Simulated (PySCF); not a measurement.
# C₂H₉AsB+: electronic structure in real space, part 2 of 3

Aim: take C₂H₉AsB+ and measure its response to a uniform field, compute its lowest excited states and analyse its density (charges, bond critical points, surface potential).

PySCF 2.14.0; Gaussian basis, gas phase. Earlier steps stand in the parts before.

### Step 4. Excited states (B3LYP/6-311g**)

input.py

```python
import numpy as np
from pyscf import gto, scf, dft, tdscf
from pyscf.scf import atom_ks, atom_hf
from scipy.linalg import block_diag

def solve(mol, dm0=None, hcore=None):
    mf = (dft.UKS if mol.spin else dft.RKS)(mol, xc='b3lyp')
    mf.grids.level = 3
    mf = mf.density_fit(auxbasis='def2-universal-jkfit')
    mf.conv_tol, mf.max_cycle = 1e-8, 80
    if hcore is not None:
        mf.get_hcore = lambda *args: hcore
    mf.kernel(dm0)
    if not mf.converged:
        mf = mf.newton().run(mf.mo_coeff, mf.mo_occ, max_cycle=30)
    assert mf.converged, 'SCF not converged'
    return mf

mol = gto.M(atom='''
B      1.69202     1.46442     0.12777
C      1.03729     0.10719    -0.35101
C      1.64160    -1.22214     0.10844
As    -0.92157     0.00376     0.01734
H      1.03159     2.43127     0.16151
H      2.82434     1.49359     0.39078
H      1.10000     0.17622    -1.45277
H      1.54656    -1.33677     1.19112
H      1.15376    -2.07532    -0.37779
H      2.70027    -1.25340    -0.13730
H     -1.20141    -0.12324     1.45470
H     -1.53648    -1.20831    -0.55448
H     -1.74017     1.13941    -0.43155
''', basis='6-311g**', charge=1, spin=0, verbose=4)
mf = solve(mol)
td = mf.TDDFT()
td.nstates, td.singlet, td.conv_tol = 4, True, 1e-5
td.kernel()
td.analyze()
x, y = np.array([p[0] for p in td.xy]), np.array([p[1] + 0 * p[0] for p in td.xy])
f, mu = td.oscillator_strength(), td.transition_dipole()
nto = [td.get_nto(state=i + 1, verbose=4) for i in range(len(td.e))]
# spherically averaged free atoms, for the promolecule
atm = atom_ks.get_atm_nrks(mol, xc='b3lyp')
pro = block_diag(*[(atm[a[0]][2] * atm[a[0]][3]) @ atm[a[0]][2].T for a in mol._atom])
np.savez('result.npz', e=td.e, f=f, ok=td.converged, w=[n[0] for n in nto], nto=[n[1] for n in nto], x=x, y=y, c=mf.mo_coeff, occ=mf.mo_occ, eps=mf.mo_energy, pro=pro, mu=mu)
```

On the command line:

```sh
OMP_NUM_THREADS=1 python input.py
```

The program printed:

```text
[ENV] PYSCF_TMPDIR <dir>
[ENV] PYSCF_MAX_MEMORY 1375
[INPUT] verbose = 4
[INPUT] num. atoms = 13
[INPUT] num. electrons = 58
[INPUT] charge = 1
[INPUT] spin (= nelec alpha-beta = 2S) = 0
[INPUT] symmetry False subgroup None
[INPUT] Mole.unit = angstrom
[INPUT] Symbol           X                Y                Z      unit          X                Y                Z       unit  Magmom
[INPUT]  1 B      1.692020000000   1.464420000000   0.127770000000 AA    3.197454397287   2.767352731336   0.241450306936 Bohr   0.0
[INPUT]  2 C      1.037290000000   0.107190000000  -0.351010000000 AA    1.960194011750   0.202559743292  -0.663312766984 Bohr   0.0
[INPUT]  3 C      1.641600000000  -1.222140000000   0.108440000000 AA    3.102174406086  -2.309509885876   0.204921900948 Bohr   0.0
[INPUT]  4 As    -0.921570000000   0.003760000000   0.017340000000 AA   -1.741514904615   0.007105370228   0.032767851000 Bohr   0.0
[INPUT]  5 H      1.031590000000   2.431270000000   0.161510000000 AA    1.949422572840   4.594434434871   0.305209666379 Bohr   0.0
[INPUT]  6 H      2.824340000000   1.493590000000   0.390780000000 AA    5.337229082654   2.822476042389   0.738467174958 Bohr   0.0
[INPUT]  7 H      1.100000000000   0.176220000000  -1.452770000000 AA    2.078698737022   0.333007537671  -2.745337421984 Bohr   0.0
[INPUT]  8 H      1.546560000000  -1.336770000000   1.191120000000 AA    2.922574835207  -2.526129191535   2.250890581492 Bohr   0.0
[INPUT]  9 H      1.153760000000  -2.075320000000  -0.377790000000 AA    2.180290413478  -3.921786420832  -0.713919632599 Bohr   0.0
[INPUT] 10 H      2.700270000000  -1.253400000000  -0.137300000000 AA    5.102770762379  -2.368582724530  -0.259459396903 Bohr   0.0
[INPUT] 11 H     -1.201410000000  -0.123240000000   1.454700000000 AA   -2.270335863314  -0.232889847591   2.748984593405 Bohr   0.0
[INPUT] 12 H     -1.536480000000  -1.208310000000  -0.554480000000 AA   -2.903526395872  -2.283374973573  -1.047815341549 Bohr   0.0
[INPUT] 13 H     -1.740170000000   1.139410000000  -0.431550000000 AA   -3.288444710184   2.153172843591  -0.815511309056 Bohr   0.0

nuclear repulsion = 260.15264475827
number of shells = 78
number of NR pGTOs = 249
number of NR cGTOs = 152
basis = 6-311g**
ecp = {}

******** <class 'pyscf.df.df_jk.DFRKS'> ********
method = DFRKS
initial guess = minao
damping factor = 0
level_shift factor = 0
DIIS = <class 'pyscf.scf.diis.CDIIS'>
diis_start_cycle = 1
diis_space = 8
diis_damp = 0
SCF conv_tol = 1e-08
SCF conv_tol_grad = None
SCF max_cycles = 80
direct_scf = False
XC library pyscf.dft.libxc version 7.0.0
    S. Lehtola, C. Steigemann, M. J.T. Oliveira, and M. A.L. Marques.,  SoftwareX 7, 1–5 (2018)
XC functionals = b3lyp
    P. J. Stephens, F. J. Devlin, C. F. Chabalowski, and M. J. Frisch.,  J. Phys. Chem. 98, 11623 (1994)
radial grids:
    Treutler-Ahlrichs [JCP 102, 346 (1995); DOI:10.1063/1.469408] (M4) radial grids

becke partition: Becke, JCP 88, 2547 (1988); DOI:10.1063/1.454033
pruning grids: <function nwchem_prune at 0xebd97adff600>
grids dens level: 3
symmetrized grids: False
atomic radii adjust function: <function treutler_atomic_radii_adjust at 0xebd97ae34540>
small_rho_cutoff = 0
Set gradient conv threshold to 0.0001
Initial guess from minao.
tot grids = 150984
******** <class 'pyscf.df.df.DF'> ********
auxbasis = def2-universal-jkfit
init E= -2340.05001426588
  HOMO = -0.353411760909243  LUMO = -0.126256736848417  gap/eV = 6.18120
cycle= 1 E= -2341.99855371973  delta_E= -1.95  |g|= 1.72  |ddm|= 2.58
  HOMO = -0.470040440194336  LUMO = -0.235387208618657  gap/eV = 6.38524
cycle= 2 E= -2341.95925374934  delta_E= 0.0393  |g|= 1.15  |ddm|= 0.995
  HOMO = -0.515002126272545  LUMO = -0.248739155229996  gap/eV = 7.24538
cycle= 3 E= -2342.05406701368  delta_E= -0.0948  |g|= 0.465  |ddm|= 0.797
  HOMO = -0.504674515577372  LUMO = -0.237327293119606  gap/eV = 7.27489
cycle= 4 E= -2342.0775613634  delta_E= -0.0235  |g|= 0.0644  |ddm|= 0.261
  HOMO = -0.508298093501395  LUMO = -0.239787463386065  gap/eV = 7.30655
cycle= 5 E= -2342.0785957563  delta_E= -0.00103  |g|= 0.0107  |ddm|= 0.0504
  HOMO = -0.507099927132348  LUMO = -0.23875992580932  gap/eV = 7.30190
cycle= 6 E= -2342.07862358448  delta_E= -2.78e-05  |g|= 0.00161  |ddm|= 0.00852
  HOMO = -0.507390340774579  LUMO = -0.239012692876342  gap/eV = 7.30293
cycle= 7 E= -2342.07862432684  delta_E= -7.42e-07  |g|= 0.000467  |ddm|= 0.00163
  HOMO = -0.50738875953374  LUMO = -0.238980415943831  gap/eV = 7.30376
cycle= 8 E= -2342.07862438367  delta_E= -5.68e-08  |g|= 0.000117  |ddm|= 0.000425
  HOMO = -0.507382616758678  LUMO = -0.238974798081653  gap/eV = 7.30375
cycle= 9 E= -2342.07862438683  delta_E= -3.15e-09  |g|= 3.01e-05  |ddm|= 8.91e-05
  HOMO = -0.507388631861707  LUMO = -0.238981498568827  gap/eV = 7.30373
Extra cycle  E= -2342.07862438684  delta_E= -1.5e-11  |g|= 3e-05  |ddm|= 4.5e-05
converged SCF energy = -2342.07862438684

******** <class 'pyscf.tdscf.rks.TDDFT'> for <class 'pyscf.df.df_jk.DFRKS'> ********
nstates = 4 singlet
deg_eia_thresh = 1.000e-03
wfnsym = None
conv_tol = 1e-05
eigh lindep = 1e-12
eigh level_shift = 0
eigh max_cycle = 100

Excitation energies (eV)
[5.84288696 6.03679662 7.22285766 7.29526756]

** Singlet excitation energies and oscillator strengths **
Excited State   1:      5.84289 eV    212.20 nm  f=0.0079
      29 -> 30       -0.68805
Excited State   2:      6.03680 eV    205.38 nm  f=0.0068
      28 -> 30        0.68972
Excited State   3:      7.22286 eV    171.66 nm  f=0.0095
      27 -> 30       -0.60122
      28 -> 31       -0.32720
      29 -> 31        0.13009
Excited State   4:      7.29527 eV    169.95 nm  f=0.0081
      27 -> 30        0.34080
      28 -> 31       -0.47365
      29 -> 31        0.38823

** Transition electric dipole moments (AU) **
state          X           Y           Z        Dip. S.      Osc.
  1         0.2237      0.0705     -0.0040      0.0551      0.0079
  2        -0.1618     -0.0404     -0.1338      0.0457      0.0068
  3        -0.1791     -0.1456      0.0252      0.0539      0.0095
  4         0.2111      0.0151     -0.0206      0.0452      0.0081

** Transition velocity dipole moments (imaginary part, AU) **
state          X           Y           Z        Dip. S.      Osc.
  1         0.0482      0.0147      0.0022      0.0025      0.0079
  2        -0.0357     -0.0100     -0.0282      0.0022      0.0065
  3        -0.0464     -0.0442      0.0083      0.0042      0.0105
  4         0.0564      0.0026     -0.0061      0.0032      0.0080

** Transition magnetic dipole moments (imaginary part, AU) **
state          X           Y           Z
  1         0.6400      0.9260      0.2237
  2         0.6710     -0.7370     -0.0769
  3         0.2902     -0.1185      0.2233
  4        -0.0356     -0.1391      0.7861
State 1: 5.84289 eV  NTO largest component 0.9975369268357732
    occ-NTO: 0.984139 (MO #29)
    vir-NTO: 0.989757 (MO #30)
State 2: 6.0368 eV  NTO largest component 0.993532645484043
    occ-NTO: 0.985299 (MO #28)
    vir-NTO: 0.991940 (MO #30)
State 3: 7.22286 eV  NTO largest component 0.744292788107966
    occ-NTO: 0.984224 (MO #27)
    vir-NTO: 0.997239 (MO #30)
State 4: 7.29527 eV  NTO largest component 0.7593648203645137
    occ-NTO: 0.772881 (MO #28) + -0.630366 (MO #29)
    vir-NTO: 0.996540 (MO #31)
Spherically averaged atomic KS for {'B', 'C', 'H', 'As'}

******** <class 'pyscf.scf.atom_ks.AtomSphAverageRKS'> ********
method = AtomSphAverageRKS
initial guess = vsap
damping factor = 0
level_shift factor = 0
diis_start_cycle = 1
diis_space = 12
SCF conv_tol = 1e-09
SCF conv_tol_grad = None
SCF max_cycles = 50
direct_scf = True
direct_scf_tol = 1e-13
XC library pyscf.dft.libxc version 7.0.0
    S. Lehtola, C. Steigemann, M. J.T. Oliveira, and M. A.L. Marques.,  SoftwareX 7, 1–5 (2018)
XC functionals = b3lyp
    P. J. Stephens, F. J. Devlin, C. F. Chabalowski, and M. J. Frisch.,  J. Phys. Chem. 98, 11623 (1994)
radial grids:
    Treutler-Ahlrichs [JCP 102, 346 (1995); DOI:10.1063/1.469408] (M4) radial grids

becke partition: Becke, JCP 88, 2547 (1988); DOI:10.1063/1.454033
pruning grids: <function nwchem_prune at 0xebd97adff600>
grids dens level: 3
symmetrized grids: False
atomic radii adjust function: <function treutler_atomic_radii_adjust at 0xebd97ae34540>
User specified grid scheme (100, 434)
small_rho_cutoff = 0
Set gradient conv threshold to 3.16228e-05
tot grids = 24752
init E= 235.538806841051
cycle= 1 E= 235.536079413404  delta_E= -0.00273  |g|=    0  |ddm|= 0.0589
cycle= 2 E= 235.536005651233  delta_E= -7.38e-05  |g|=    0  |ddm|= 0.0371
cycle= 3 E= 235.535992681801  delta_E= -1.3e-05  |g|=    0  |ddm|= 0.015
cycle= 4 E= 235.535989926681  delta_E= -2.76e-06  |g|=    0  |ddm|= 0.00704
cycle= 5 E= 235.535989338735  delta_E= -5.88e-07  |g|=    0  |ddm|= 0.00324
cycle= 6 E= 235.535989213186  delta_E= -1.26e-07  |g|=    0  |ddm|= 0.0015
cycle= 7 E= 235.535989186383  delta_E= -2.68e-08  |g|=    0  |ddm|= 0.000693
cycle= 8 E= 235.53598918066  delta_E= -5.72e-09  |g|=    0  |ddm|= 0.00032
cycle= 9 E= 235.535989179154  delta_E= -1.51e-09  |g|=    0  |ddm|= 8.35e-05
cycle= 10 E= 235.53598917918  delta_E= 2.67e-11  |g|=    0  |ddm|= 3.98e-05
Extra cycle  E= 235.535989179122  delta_E= -5.83e-11  |g|=    0  |ddm|= 3.23e-05
Atomic HF for atom  B  converged. SCF energy = 235.535989179122

******** <class 'pyscf.scf.atom_ks.AtomSphAverageRKS'> ********
method = AtomSphAverageRKS
initial guess = vsap
damping factor = 0
level_shift factor = 0
diis_start_cycle = 1
diis_space = 12
SCF conv_tol = 1e-09
SCF conv_tol_grad = None
SCF max_cycles = 50
direct_scf = True
direct_scf_tol = 1e-13
XC library pyscf.dft.libxc version 7.0.0
    S. Lehtola, C. Steigemann, M. J.T. Oliveira, and M. A.L. Marques.,  SoftwareX 7, 1–5 (2018)
XC functionals = b3lyp
    P. J. Stephens, F. J. Devlin, C. F. Chabalowski, and M. J. Frisch.,  J. Phys. Chem. 98, 11623 (1994)
radial grids:
    Treutler-Ahlrichs [JCP 102, 346 (1995); DOI:10.1063/1.469408] (M4) radial grids

becke partition: Becke, JCP 88, 2547 (1988); DOI:10.1063/1.454033
pruning grids: <function nwchem_prune at 0xebd97adff600>
grids dens level: 3
symmetrized grids: False
atomic radii adjust function: <function treutler_atomic_radii_adjust at 0xebd97ae34540>
User specified grid scheme (100, 434)
small_rho_cutoff = 0
Set gradient conv threshold to 3.16228e-05
tot grids = 24752
init E= 222.430862884172
cycle= 1 E= 222.414496383779  delta_E= -0.0164  |g|=    0  |ddm|= 0.517
cycle= 2 E= 222.409680259734  delta_E= -0.00482  |g|=    0  |ddm|= 0.27
cycle= 3 E= 222.406386426283  delta_E= -0.00329  |g|=    0  |ddm|= 0.138
cycle= 4 E= 222.406234949392  delta_E= -0.000151  |g|=    0  |ddm|= 0.0483
cycle= 5 E= 222.406133475428  delta_E= -0.000101  |g|=    0  |ddm|= 0.0242
cycle= 6 E= 222.406128752007  delta_E= -4.72e-06  |g|=    0  |ddm|= 0.00853
cycle= 7 E= 222.40612560296  delta_E= -3.15e-06  |g|=    0  |ddm|= 0.00427
cycle= 8 E= 222.406125455717  delta_E= -1.47e-07  |g|=    0  |ddm|= 0.00151
cycle= 9 E= 222.406125357639  delta_E= -9.81e-08  |g|=    0  |ddm|= 0.000753
cycle= 10 E= 222.406125353049  delta_E= -4.59e-09  |g|=    0  |ddm|= 0.000266
cycle= 11 E= 222.406125349825  delta_E= -3.22e-09  |g|=    0  |ddm|= 8.83e-05
cycle= 12 E= 222.406125349756  delta_E= -6.93e-11  |g|=    0  |ddm|= 1.04e-05
Extra cycle  E= 222.40612534975  delta_E= -5.74e-12  |g|=    0  |ddm|= 9.46e-06
Atomic HF for atom  C  converged. SCF energy = 222.40612534975

******** <class 'pyscf.scf.atom_ks.AtomSphAverageRKS'> ********
method = AtomSphAverageRKS
initial guess = vsap
damping factor = 0
level_shift factor = 0
diis_start_cycle = 1
diis_space = 12
SCF conv_tol = 1e-09
SCF conv_tol_grad = None
SCF max_cycles = 50
direct_scf = True
direct_scf_tol = 1e-13
XC library pyscf.dft.libxc version 7.0.0
    S. Lehtola, C. Steigemann, M. J.T. Oliveira, and M. A.L. Marques.,  SoftwareX 7, 1–5 (2018)
XC functionals = b3lyp
    P. J. Stephens, F. J. Devlin, C. F. Chabalowski, and M. J. Frisch.,  J. Phys. Chem. 98, 11623 (1994)
radial grids:
    Treutler-Ahlrichs [JCP 102, 346 (1995); DOI:10.1063/1.469408] (M4) radial grids

becke partition: Becke, JCP 88, 2547 (1988); DOI:10.1063/1.454033
pruning grids: <function nwchem_prune at 0xebd97adff600>
grids dens level: 3
symmetrized grids: False
atomic radii adjust function: <function treutler_atomic_radii_adjust at 0xebd97ae34540>
User specified grid scheme (100, 434)
small_rho_cutoff = 0
Set gradient conv threshold to 3.16228e-05
tot grids = 22928
init E= -1975.53707818983
cycle= 1 E= -1975.53567049557  delta_E= 0.00141  |g|=    0  |ddm|= 0.392
cycle= 2 E= -1975.5265778402  delta_E= 0.00909  |g|=    0  |ddm|= 0.484
cycle= 3 E= -1975.56181788469  delta_E= -0.0352  |g|=    0  |ddm|= 0.246
cycle= 4 E= -1975.5617777029  delta_E= 4.02e-05  |g|=    0  |ddm|= 0.0333
cycle= 5 E= -1975.56196381202  delta_E= -0.000186  |g|=    0  |ddm|= 0.018
cycle= 6 E= -1975.5619636949  delta_E= 1.17e-07  |g|=    0  |ddm|= 0.00183
cycle= 7 E= -1975.56196441584  delta_E= -7.21e-07  |g|=    0  |ddm|= 0.00107
cycle= 8 E= -1975.56196441676  delta_E= -9.19e-10  |g|=    0  |ddm|= 0.000138
Extra cycle  E= -1975.56196441682  delta_E= -6.23e-11  |g|=    0  |ddm|= 6.05e-05
Atomic HF for atom  As  converged. SCF energy = -1975.56196441682

******** <class 'pyscf.scf.atom_ks.AtomSphAverageRKS'> ********
method = AtomSphAverageRKS
initial guess = vsap
damping factor = 0
level_shift factor = 0
diis_start_cycle = 1
diis_space = 12
SCF conv_tol = 1e-09
SCF conv_tol_grad = None
SCF max_cycles = 50
direct_scf = True
direct_scf_tol = 1e-13
XC library pyscf.dft.libxc version 7.0.0
    S. Lehtola, C. Steigemann, M. J.T. Oliveira, and M. A.L. Marques.,  SoftwareX 7, 1–5 (2018)
XC functionals = b3lyp
    P. J. Stephens, F. J. Devlin, C. F. Chabalowski, and M. J. Frisch.,  J. Phys. Chem. 98, 11623 (1994)
radial grids:
    Treutler-Ahlrichs [JCP 102, 346 (1995); DOI:10.1063/1.469408] (M4) radial grids

becke partition: Becke, JCP 88, 2547 (1988); DOI:10.1063/1.454033
pruning grids: <function nwchem_prune at 0xebd97adff600>
grids dens level: 3
symmetrized grids: False
atomic radii adjust function: <function treutler_atomic_radii_adjust at 0xebd97ae34540>
User specified grid scheme (100, 434)
small_rho_cutoff = 0
Set gradient conv threshold to 3.16228e-05
tot grids = 26240
init E= 259.717113630229
cycle= 1 E= 259.705385716425  delta_E= -0.0117  |g|=    0  |ddm|= 0.296
cycle= 2 E= 259.705181939463  delta_E= -0.000204  |g|=    0  |ddm|= 0.0349
cycle= 3 E= 259.705177875057  delta_E= -4.06e-06  |g|=    0  |ddm|= 0.00502
cycle= 4 E= 259.705177795125  delta_E= -7.99e-08  |g|=    0  |ddm|= 0.000701
cycle= 5 E= 259.70517779355  delta_E= -1.58e-09  |g|=    0  |ddm|= 9.85e-05
cycle= 6 E= 259.705177793524  delta_E= -2.59e-11  |g|=    0  |ddm|= 6.96e-06
Extra cycle  E= 259.705177793519  delta_E= -5.63e-12  |g|=    0  |ddm|= 5.88e-06
Atomic HF for atom  H  converged. SCF energy = 259.705177793519
```

Run time: 15 min. Hardware: 1 thread of Arm Neoverse V2, shared host; peak memory 0.91 GiB.

### Step 5. Analysis of result.npz

Full linear response singlet states:

| state | energy (eV) | f | leading pair's weight |
| --- | --- | --- | --- |
| S1 | 5.84 | 0.008 | 1.00 |
| S2 | 6.04 | 0.007 | 0.99 |
| S3 | 7.22 | 0.009 | 0.74 |
| S4 | 7.29 | 0.008 | 0.76 |

Natural transition orbitals.

5.84 eV (212 nm), f = 0.008; the leading pair carries 100 %; hole on B1 (35 %), H5 (26 %) and H6 (17 %), electron on B1 (59 %), C2 (9 %) and H6 (8 %); their centroids lie 0.2 Å apart. In canonical orbitals it is mainly HOMO → LUMO (95 %). The HOMO–LUMO gap is 7.30 eV.

Unrelaxed difference density.

0.69 e is displaced in all, of which about 0.5 e passes between atoms: C3 (0.23 e) and H10 (0.11 e) lose electrons and B1 (0.31 e) and As4 (0.07 e) gain them. The state: 7.22 eV (172 nm), f = 0.009; the leading pair carries 74 %; hole on C3 (25 %), C2 (17 %) and H10 (11 %), electron on B1 (40 %), As4 (17 %) and C2 (15 %); their centroids lie 1.3 Å apart.

(Part 2 of 3 ends here.)
